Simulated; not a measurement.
# Ga3SbAs2: properties of a relaxed candidate, part 2 of 4

The task, for Ga3SbAs2: compute bands, density of states and charges and fit an equation of state.

DFT PBE, scalar-relativistic, plane waves, PAW. Earlier steps stand in the parts before.

## (3) Point at V/V0 = 0.97

input.yaml

```yaml
crystal:
  lattice:
    - [-2.0667511607, 2.0667511607, 8.7662317348]
    - [2.0667511607, -2.0667511607, 8.7662317348]
    - [2.0667511607, 2.0667511607, -8.7662317348]
  atoms:
    - { symbol: Ga, position: [0.8411613079, 0.8411613079, 0.0] }
    - { symbol: Ga, position: [0.5, 0.5, 0.0] }
    - { symbol: Ga, position: [0.1588386921, 0.1588386921, 0.0] }
    - { symbol: Sb, position: [0.25, 0.75, 0.5] }
    - { symbol: As, position: [0.5793807788, 0.0793807788, 0.5] }
    - { symbol: As, position: [0.9206192212, 0.4206192212, 0.5] }
basis:
  ecutwfc: 420
kpoints:
  mp_grid: { grid: [12, 12, 12] }
hamiltonian:
  xc: pbe
scf:
  occupations: { method: gaussian, width: 0.1 }
output:
  forces: true
  stress: true
  eigenvalues: true
relax:
  adjacent_minimum: "off"
  f_tol: 0.01
  max_steps: 30
  cell: { stress_tol: 0.1, fix: [volume] }
```

Run with:

```
dft run input.yaml --threads 1 --pin off --max-ram 2560MiB --backend cpu --events-out ev --progress --plain --runs-dir out
```

What it wrote:

```text
Warning: RAYON_NUM_THREADS=1 ignored (pool sized by the plan → 1); use --threads N
basis.fft_grid_basis auto: the FFT boxes are laid along the combinations [[1, 0, 1], [0, 1, 1], [0, 0, 1]] of the cell's own vectors, 4.134, 4.134 and 9.241 Å long. The dense box has 30×30×64 points. Along the cell's own vectors, as sized, it would have 64×64×64, 4.55 times as many. Of the 8 symmetry operations that the crystal satisfies within crystal.symmetry.tolerance (time reversal apart; of a slab, those that keep its plane) the dense box along the cell's own vectors carries 8, and the one as laid loses 6 of those. basis.fft_grid_basis: typed keeps the cell's own vectors: state it where this run's energies or levels are differenced outside the engine with another run's, or held beside a run that keeps those vectors.
Engine: dft, aarch64-unknown-linux-gnu
Pseudopotentials: kind: paw
Pseudopotential: Ga, paw, valence charge 13, recommended cutoff 420 eV (normal), Ga.paw
Pseudopotential: Sb, paw, valence charge 15, recommended cutoff 420 eV (normal), Sb.paw
Pseudopotential: As, paw, valence charge 15, recommended cutoff 420 eV (normal), As.paw
Functional definition: PBE
  parameter kappa = 0.804
  parameter beta = 0.06672455060314922
  exchange = pbe_x(kappa = kappa, mu = beta*pi^2/3)
  correlation = pbe_c(beta = beta)
Crystal: 6 atoms, lattice volume = 149.778 Å³
Basis set: ecut = 420 eV, 2889 PW (Γ), FFT grids on a1+a3, a2+a3, a3, exchange–correlation on 60×60×128 points (8 copies of the dense FFT grid, shifted against one another)
Bands: 51, of which v1, the nominal top of the filled ones, is band 42 counted from 1 (41 counted from 0)
Symmetry: 8 space group operations
Space group: I-4m2 (ITA 119), of the structure as read, at distance tolerance 5.3e-5 Å
k-points: 163 of 1728 (time reversal used)
Non-local potential: Ga, projectors of the file, l = 0: 2, l = 1: 2, l = 2: 3, l = 3: 1
Non-local potential: Sb, projectors of the file, l = 0: 2, l = 1: 2, l = 2: 2, l = 3: 2
Non-local potential: As, projectors of the file, l = 0: 2, l = 1: 2, l = 2: 3, l = 3: 1
PAW form: soft (Blöchl's): semilocal exchange-correlation on the pseudo side does not see the compensation charge
PAW one-centre angular grid: Ga, 590 points (default); XC on 64 Gauss nodes
PAW one-centre angular grid: Sb, 590 points (default); XC on 64 Gauss nodes
PAW one-centre angular grid: As, 590 points (default); XC on 64 Gauss nodes
Initial density: superposition of atomic densities (neutral atoms: chi_scale 0, normalization atom), corrected by the library's trained network
Initial wavefunctions: pseudopotential atomic-orbital guess
Functional: x = pbe(κ = 0.804, μ = 0.2195149727645171), c = pbe(β = 0.06672455060314922)
SCF iter   1: F=—  HF=-27547.388021 eV  |F-HF|=—  |Δ(HF+E_count)|=         —  Δρ=1.95e-3  dr2=1.09e-2  ethr=1.77e-3  ⟨swp⟩=7.1  Hψ=31235  notcnv=0  defer=6
preconditioner: auto → Resta (q_TF=auto, 2.478 Å⁻¹)  ε∞=3.4  [insulator: Δε(μ)=0.383 eV  Ē_g=14.289 eV  σ=0.100 eV  W_gap=0.87  n_scr=42 (ndim 8)  ℏωp=22.3 eV  f_vac=0.092  D(μ)=0.03/eV (n_scr^D=0)  ε∞_Penn≈3.4]
SCF iter   2: F=—  HF=-27547.382308 eV  |F-HF|=—  |Δ(HF+E_count)|=   5.71e-3  Δρ=1.04e-3  dr2=2.32e-3  ethr=1.30e-5  ⟨swp⟩=2.0  Hψ=13975  notcnv=0  defer=7
SCF iter   3: F=—  HF=-27547.381949 eV  |F-HF|=—  |Δ(HF+E_count)|=   3.59e-4  Δρ=4.71e-4  dr2=5.13e-4  ethr=2.76e-6  ⟨swp⟩=2.0  Hψ=12213  notcnv=0  defer=7
SCF iter   4: F=—  HF=-27547.381899 eV  |F-HF|=—  |Δ(HF+E_count)|=   5.02e-5  Δρ=1.84e-4  dr2=8.58e-5  ethr=6.11e-7  ⟨swp⟩=2.0  Hψ=12252  notcnv=0  defer=7
SCF iter   5: F=—  HF=-27547.381945 eV  |F-HF|=—  |Δ(HF+E_count)|=   4.66e-5  Δρ=6.48e-5  dr2=1.23e-5  ethr=1.02e-7  ⟨swp⟩=2.0  Hψ=9765  notcnv=0  defer=7
SCF iter   6: F=—  HF=-27547.381960 eV  |F-HF|=—  |Δ(HF+E_count)|=   1.45e-5  Δρ=2.24e-5  dr2=7.17e-7  ethr=1.47e-8  ⟨swp⟩=2.0  Hψ=9807  notcnv=0  defer=7
SCF iter   7: F=—  HF=-27547.381961 eV  |F-HF|=—  |Δ(HF+E_count)|=   1.34e-6  Δρ=7.10e-6  dr2=5.99e-8  ethr=1.19e-10  ⟨swp⟩=7.7  Hψ=40726  notcnv=0
SCF iter   8: F=-27547.381961 eV  HF=-27547.381961 eV  |F-HF|=1.41e-8  |Δ(HF+E_count)|=   1.06e-7  Δρ=3.19e-6  dr2=1.29e-8  ethr=7.13e-11  ⟨swp⟩=4.3  Hψ=30418  notcnv=0
SCF 1 converged in 8 iterations: F = -27547.381961 eV  dr2 = 1.29e-8
relax step   1: F+E_penalty+E_count = -27547.38196138 eV  Δ(F+E_penalty+E_count) = +0.000e0 eV  max|allowed force component| = 3.178e-2 eV/Å  Δτ_max = 0.0000 Å  P = +1.789 GPa  Ω = 149.778 Å³  fix = [volume]  reactions: volume +1.789 GPa  (8 SCF iters, dr2 threshold 1.00e-7 eV, accepted)
Initial density: handed on by an earlier stage of this run
Initial wavefunctions: those handed on with the density
iter 1 solved again at ethr=9.25e-8 eV; its pass at ethr=3.10e-3 eV (dr2=7.77e-5 eV) is discarded
SCF iter   1: F=—  HF=-27547.382013 eV  |F-HF|=—  |Δ(HF+E_count)|=         —  Δρ=4.27e-4  dr2=7.82e-5  ethr=9.25e-8  ⟨swp⟩=2.1  Hψ=30231  notcnv=0
preconditioner: auto → Resta (q_TF=auto, 2.478 Å⁻¹)  ε∞=3.4  [insulator: Δε(μ)=0.366 eV  Ē_g=14.276 eV  σ=0.100 eV  W_gap=0.87  n_scr=42 (ndim 8)  ℏωp=22.3 eV  f_vac=0.082  D(μ)=0.03/eV (n_scr^D=0)  ε∞_Penn≈3.4]
SCF iter   2: F=—  HF=-27547.382005 eV  |F-HF|=—  |Δ(HF+E_count)|=   8.68e-6  Δρ=2.17e-4  dr2=2.20e-5  ethr=9.25e-8  ⟨swp⟩=1.0  Hψ=8313  notcnv=0
SCF iter   3: F=—  HF=-27547.382005 eV  |F-HF|=—  |Δ(HF+E_count)|=   5.83e-7  Δρ=2.05e-5  dr2=8.78e-7  ethr=2.62e-8  ⟨swp⟩=2.0  Hψ=10456  notcnv=0
SCF iter   4: F=—  HF=-27547.382006 eV  |F-HF|=—  |Δ(HF+E_count)|=   2.24e-7  Δρ=1.25e-5  dr2=2.33e-7  ethr=1.04e-9  ⟨swp⟩=2.0  Hψ=12715  notcnv=0
SCF iter   5: F=-27547.382006 eV  HF=-27547.382006 eV  |F-HF|=4.92e-9  |Δ(HF+E_count)|=   9.50e-8  Δρ=3.37e-6  dr2=1.77e-8  ethr=7.51e-11  ⟨swp⟩=5.2  Hψ=28722  notcnv=0
SCF 2 converged in 5 iterations: F = -27547.382006 eV  dr2 = 1.77e-8
relax step   2: F+E_penalty+E_count = -27547.38200552 eV  Δ(F+E_penalty+E_count) = -4.414e-5 eV  max|allowed force component| = 2.215e-2 eV/Å  Δτ_max = 0.0058 Å  P = +1.780 GPa  Ω = 149.778 Å³  energy of the carried Pulay correction = -2.145e-17 eV  fix = [volume]  reactions: volume +1.780 GPa  (5 SCF iters, dr2 threshold 6.31e-8 eV, accepted)
iter 1 solved again at ethr=1.76e-8 eV; its pass at ethr=3.10e-3 eV (dr2=1.47e-5 eV) is discarded
SCF iter   1: F=—  HF=-27547.382067 eV  |F-HF|=—  |Δ(HF+E_count)|=         —  Δρ=1.85e-4  dr2=1.48e-5  ethr=1.76e-8  ⟨swp⟩=2.2  Hψ=29524  notcnv=0
preconditioner: auto → Resta (q_TF=auto, 2.478 Å⁻¹)  ε∞=3.4  [insulator: Δε(μ)=0.370 eV  Ē_g=14.276 eV  σ=0.100 eV  W_gap=0.87  n_scr=42 (ndim 8)  ℏωp=22.3 eV  f_vac=0.082  D(μ)=0.03/eV (n_scr^D=0)  ε∞_Penn≈3.4]
SCF iter   2: F=—  HF=-27547.382065 eV  |F-HF|=—  |Δ(HF+E_count)|=   1.07e-6  Δρ=9.43e-5  dr2=4.14e-6  ethr=1.76e-8  ⟨swp⟩=1.0  Hψ=8313  notcnv=0
SCF iter   3: F=—  HF=-27547.382066 eV  |F-HF|=—  |Δ(HF+E_count)|=   2.69e-7  Δρ=8.28e-6  dr2=1.49e-7  ethr=4.93e-9  ⟨swp⟩=2.0  Hψ=10470  notcnv=0
SCF iter   4: F=—  HF=-27547.382066 eV  |F-HF|=—  |Δ(HF+E_count)|=   3.52e-8  Δρ=3.95e-6  dr2=3.84e-8  ethr=3.65e-11  ⟨swp⟩=5.1  Hψ=32259  notcnv=0
SCF iter   5: F=-27547.382066 eV  HF=-27547.382066 eV  |F-HF|=1.82e-9  |Δ(HF+E_count)|=   9.54e-9  Δρ=1.47e-6  dr2=2.86e-9  ethr=3.65e-11  ⟨swp⟩=4.0  Hψ=27112  notcnv=0
SCF 3 converged in 5 iterations: F = -27547.382066 eV  dr2 = 2.86e-9
relax step   3: F+E_penalty+E_count = -27547.38206573 eV  Δ(F+E_penalty+E_count) = -6.021e-5 eV  max|allowed force component| = 6.499e-4 eV/Å  Δτ_max = 0.0025 Å  P = +1.784 GPa  Ω = 149.778 Å³  energy of the carried Pulay correction = +1.072e-17 eV  fix = [volume]  reactions: volume +1.784 GPa  (5 SCF iters, dr2 threshold 3.07e-8 eV, accepted)
Initial wavefunctions: pseudopotential atomic-orbital guess (no wavefunctions were taken with the density)
iter 1 solved again at ethr=4.16e-7 eV; its pass at ethr=3.10e-3 eV (dr2=3.49e-4 eV) is discarded
SCF iter   1: F=—  HF=-27547.382067 eV  |F-HF|=—  |Δ(HF+E_count)|=         —  Δρ=3.15e-6  dr2=2.34e-8  ethr=4.16e-7  ⟨swp⟩=3.0  Hψ=49948  notcnv=0
eigensolver tolerance schedule: the retry pair's looser diagonalisation over-reported the residual by 14898.46 of it (diagonalisation noise at an unbounded share of the residual, at the tolerance the schedule requests for it); recorded, not acted on — ethr = c·dr2/N_el stays at c = 1.0e-1
SCF iter   2: F=—  HF=-27547.382066 eV  |F-HF|=—  |Δ(HF+E_count)|=   5.50e-7  Δρ=2.73e-6  dr2=1.16e-8  ethr=2.79e-11  ⟨swp⟩=3.1  Hψ=19376  notcnv=0
SCF iter   3: F=—  HF=-27547.382066 eV  |F-HF|=—  |Δ(HF+E_count)|=   5.50e-9  Δρ=1.44e-6  dr2=3.72e-9  ethr=1.38e-11  ⟨swp⟩=2.0  Hψ=11317  notcnv=0
SCF iter   4: F=—  HF=-27547.382066 eV  |F-HF|=—  |Δ(HF+E_count)|=  5.89e-10  Δρ=4.96e-7  dr2=4.09e-10  ethr=4.43e-12  ⟨swp⟩=2.0  Hψ=12715  notcnv=0
SCF iter   5: F=-27547.382066 eV  HF=-27547.382066 eV  |F-HF|=7.28e-11  |Δ(HF+E_count)|=  2.55e-10  Δρ=2.08e-7  dr2=7.41e-11  ethr=1.00e-12  ⟨swp⟩=5.8  Hψ=31080  notcnv=0
SCF 4 converged in 5 iterations: F = -27547.382066 eV  dr2 = 7.41e-11
relax step   4: F+E_penalty+E_count = -27547.38206596 eV  Δ(F+E_penalty+E_count) = -2.244e-7 eV  max|allowed force component| = 6.524e-4 eV/Å  Δτ_max = 0.0000 Å  P = +1.784 GPa  Ω = 149.778 Å³  fix = [volume]  reactions: volume +1.784 GPa  stress off target by 3.69e-4 GPa on what of the cell is left free  SCF on the basis re-selected at this cell (its energy is not comparable with the rows above)  (5 SCF iters)
basis re-selected at this cell: Δ(F+E_penalty+E_count) = -2.244e-7 eV, ΔP = -0.000 GPa vs the last step (what re-selecting the basis moved, of the pressure what is left beyond the Pulay correction that the steps carried, after the strain that the cell walked since its last selection, with what the two solves' SCF thresholds leave and, on support functions, any second-order correction that the steps lacked; it is no measure of the basis error at this ecutwfc). This SCF's stress stands 3.69e-4 GPa from its target on what of the cell is left free (relax.cell.stress_tol is 1.00e-1 GPa) and its largest allowed force component is 6.52e-4 eV/Å (relax.f_tol is 1.00e-2 eV/Å): within both
SCF converged after 5 iterations
Free energy (F): -27547.382066 eV
Harris-Foulkes:  -27547.382066 eV  (|F-HF|=7.28e-11)
Internal energy: -27547.381900 eV  (E = F + TS)
E sigma→0 (E₀):  -27547.381983 eV
Entropy (-TS):   -0.000166 eV (-0.028 meV/atom)
Fermi energy:    7.973678 eV
--- Per-component energies (eV) ---
  E_band       = -902.574803
  E_kinetic    = 760.536750
  E_local      = -11893.028722  (includes V_loc(G=0)·N_el)
  E_nonlocal   = 295.706030
  E_hartree    = 5814.290716
  E_xc         = -503.586655
  E_vxc        = -428.030725  (∫ρ·V_xc dr)
  E_paw        = -14213.487903  (= ΣΔE_a)
  E_vpaw       = -1266.339403  (= ΣTr[D̂ρ^β])
  E_aug_tail   = -0.000343  (compensation charges beyond the density's cutoff)
  E_ewald      = -7807.811773
  E_smearing   = -0.000166  (= −TS)
  E_closure    = 0.000000  (closes the sum)
  Σ components = -27547.382066   (vs F -27547.382066, Δ=0.00e0)
--- Forces (eV/Å), atoms counted from 1 ---
  atom   1  Ga     0.00000000    -0.00000000     0.00029697
  atom   2  Ga     0.00000000     0.00000000     0.00000000
  atom   3  Ga     0.00000000     0.00000000    -0.00029697
  atom   4  Sb    -0.00000000     0.00000000    -0.00000000
  atom   5  As    -0.00000000     0.00000000     0.00065238
  atom   6  As    -0.00000000     0.00000000    -0.00065238
  max |Σ_I F_I| component: 1.82e-17 eV/Å
--- Stress (GPa, compression-positive) ---
        1.783661       0.000000      -0.000000
        0.000000       1.783661      -0.000000
       -0.000000       0.000000       1.784214
  P = ⅓ Tr σ = 1.7838 GPa (17.838 kbar)
--- Band table (eV; the first three rows and the last of 163) ---
  k-point 0: bands = ["-27.5209", "-27.5205", "-27.5164", "-27.5164", "-27.5126", "-27.5126", "-27.5115", "-27.5110", "-27.5062", "-27.5060", "-20.6174", "-20.6174", "-20.6150", "-20.6008", "-20.5887", "-7.1591", "-7.0868", "-7.0868", "-7.0701", "-7.0519", "-7.0339", "-7.0226", "-7.0042", "-7.0042", "-6.9931", "-6.9931", "-6.9677", "-6.9623", "-6.9541", "-6.9539", "-4.5322", "-3.2809", "-2.4190", "2.3382", "2.6623", "5.3293", "5.3293", "5.8621", "5.8621", "7.7659", "7.8559", "7.8929", "7.8929", "9.1127", "9.1984", "10.0858", "10.5259", "11.2006", "11.2006", "11.2482", "14.5080"]
  k-point 1: bands = ["-27.5208", "-27.5204", "-27.5164", "-27.5164", "-27.5126", "-27.5126", "-27.5115", "-27.5110", "-27.5062", "-27.5059", "-20.6176", "-20.6175", "-20.6141", "-20.6005", "-20.5890", "-7.1575", "-7.0958", "-7.0861", "-7.0643", "-7.0503", "-7.0316", "-7.0243", "-7.0071", "-7.0045", "-6.9946", "-6.9938", "-6.9663", "-6.9618", "-6.9549", "-6.9545", "-4.4369", "-3.2271", "-2.3432", "2.2234", "2.5276", "5.0897", "5.2618", "5.6524", "5.7474", "6.6124", "7.4536", "7.5458", "9.0745", "9.6616", "9.7424", "10.4304", "10.7627", "11.0603", "11.6430", "11.7168", "13.8812"]
  k-point 2: bands = ["-27.5205", "-27.5202", "-27.5166", "-27.5163", "-27.5128", "-27.5125", "-27.5115", "-27.5111", "-27.5060", "-27.5058", "-20.6180", "-20.6179", "-20.6117", "-20.5996", "-20.5896", "-7.1544", "-7.1125", "-7.0837", "-7.0576", "-7.0468", "-7.0283", "-7.0257", "-7.0128", "-7.0037", "-6.9976", "-6.9947", "-6.9631", "-6.9608", "-6.9569", "-6.9565", "-4.1598", "-3.0802", "-2.1271", "1.9464", "2.1849", "4.5224", "4.7744", "5.0737", "5.6886", "6.0143", "6.8077", "6.8758", "9.9193", "10.4621", "10.6863", "10.9822", "11.1320", "11.8509", "12.3146", "12.7412", "12.7508"]
  k-point 162: bands = ["-27.5209", "-27.5205", "-27.5164", "-27.5164", "-27.5126", "-27.5126", "-27.5115", "-27.5110", "-27.5062", "-27.5060", "-20.6174", "-20.6174", "-20.6150", "-20.6008", "-20.5887", "-7.1605", "-7.0865", "-7.0865", "-7.0526", "-7.0524", "-7.0508", "-7.0226", "-7.0074", "-7.0074", "-6.9903", "-6.9903", "-6.9672", "-6.9623", "-6.9544", "-6.9536", "-4.3693", "-3.7733", "-1.8460", "1.0849", "4.8827", "5.1152", "5.1152", "5.1824", "6.5161", "6.5161", "7.1980", "7.1980", "9.0948", "9.1828", "9.7253", "10.2475", "10.3470", "11.1799", "12.5196", "12.5196", "12.8711"]
--- Relaxed structure (3 steps of the walk, 3 accepted, 1 SCFs on fresh bases) ---
  F+E_penalty+E_count = -27547.38206596 eV   max|allowed force component| = 6.524e-4 eV/Å   (the final SCF, on the basis selected at the relaxed cell)
  cell:  # Å, volume = 149.7784 Å³
    - [-2.066806519170291, 2.066806519170291, 8.76576214204859]
    - [2.066806519170291, -2.066806519170291, 8.76576214204859]
    - [2.066806519170291, 2.066806519170291, -8.76576214204859]
  atoms:
    - { symbol: Ga, position: [0.8413502712876214, 0.8413502712876214, -8.981427963747583e-21] }
    - { symbol: Ga, position: [0.5, 0.5, 7.882929266271899e-21] }
    - { symbol: Ga, position: [0.15864972871237865, 0.15864972871237865, 2.4747286496292012e-20] }
    - { symbol: Sb, position: [0.25, 0.75, 0.5] }
    - { symbol: As, position: [0.5792978212637117, 0.07929782126371165, 0.49999999999999994] }
    - { symbol: As, position: [0.9207021787362883, 0.42070217873628835, 0.5] }
```

Run time: 10 min. Hardware: 1 thread of Arm Neoverse V1, shared host; peak memory 1 GiB.

Relaxation path:

| step | energy from step 1 (eV/cell) | largest force component (eV/Å) | pressure (GPa) | volume (Å³) |
| --- | --- | --- | --- | --- |
| 1 | 0.0000 | 0.0318 | 1.79 | 149.78 |
| 2 | 0.0000 | 0.0222 | 1.78 | 149.78 |
| 3 | -0.0001 | 0.0006 | 1.78 | 149.78 |
| 4 | -0.0001 | 0.0007 | 1.78 | 149.78 |

Step 1 is the start. Step 4 repeats the geometry before it on a plane-wave basis chosen anew for that cell, so its energy need not be comparable with the rows above.

Lengths and angles in the start's conventional setting:

|  | before | after | change |
| --- | --- | --- | --- |
| a (Å) | 4.134 | 4.134 | 0.0 % |
| b (Å) | 4.134 | 4.134 | 0.0 % |
| c (Å) | 17.532 | 17.532 | 0.0 % |
| volume (Å³/atom) | 24.96 | 24.96 | 0.0 % |
| shortest distance (Å) | 2.492 | 2.491 | 0.0 % |
| space group (0.01 Å) | I-4m2 | I-4m2 | same |

Forces and stress were held to the start's 8 operations: a distortion of lower symmetry was not tested.

## (4) Changing settings: xc_grid 1, lower_state_search light, n_extra_bands 4

input.yaml

```yaml
crystal:
  lattice:
    - [-2.0668065192, 2.0668065192, 8.765762142]
    - [2.0668065192, -2.0668065192, 8.765762142]
    - [2.0668065192, 2.0668065192, -8.765762142]
  atoms:
    - { symbol: Ga, position: [0.8413502713, 0.8413502713, 0.0] }
    - { symbol: Ga, position: [0.5, 0.5, 0.0] }
    - { symbol: Ga, position: [0.1586497287, 0.1586497287, 0.0] }
    - { symbol: Sb, position: [0.25, 0.75, 0.5] }
    - { symbol: As, position: [0.5792978213, 0.0792978213, 0.5] }
    - { symbol: As, position: [0.9207021787, 0.4207021787, 0.5] }
basis:
  ecutwfc: 420
  xc_grid: 1
kpoints:
  mp_grid: { grid: [12, 12, 12] }
hamiltonian:
  xc: pbe
scf:
  occupations: { method: gaussian, width: 0.1 }
  lower_state_search: light
  n_extra_bands: 4
output:
  forces: true
  eigenvalues: true
  stress: true
```

Run with:

```
dft run input.yaml --threads 1 --pin off --max-ram 2560MiB --backend cpu --events-out ev --progress --plain --runs-dir out
```

What it wrote, shortened:

```text
Warning: RAYON_NUM_THREADS=1 ignored (pool sized by the plan → 1); use --threads N
[...]
scf.n_extra_bands = 4 over 42 filled bands (N_el = 84.0): the run solves 46 bands
[...]
[... 4 set-up lines as earlier in the session ...]
[...]
  atom   3  Ga     0.00000000     0.00000000    -0.00030438
  atom   4  Sb    -0.00000000     0.00000000     0.00000000
  atom   5  As    -0.00000000    -0.00000000     0.00062780
  atom   6  As    -0.00000000    -0.00000000    -0.00062780
[...]
--- Stress (GPa, compression-positive) ---
        1.783559      -0.000000       0.000000
       -0.000000       1.783559       0.000000
        0.000000       0.000000       1.784157
  P = ⅓ Tr σ = 1.7838 GPa (17.838 kbar)
--- Band table (eV; the first three rows and the last of 163) ---
[...]
```

It took 2.5 min on 1 thread of Arm Neoverse V1, shared host; peak memory 0.92 GiB.

```tsv
run	ending	energy change	pressure (GPa)	gap (eV)	force (eV/Å)	cycles	time
step 3	converged	0	1.8	0.00	0.00	-	10 min
variant	converged	0.0 meV/atom	1.8	0.00	0.00	8	2.5 min
```


(Continued in part 3 of 4.)
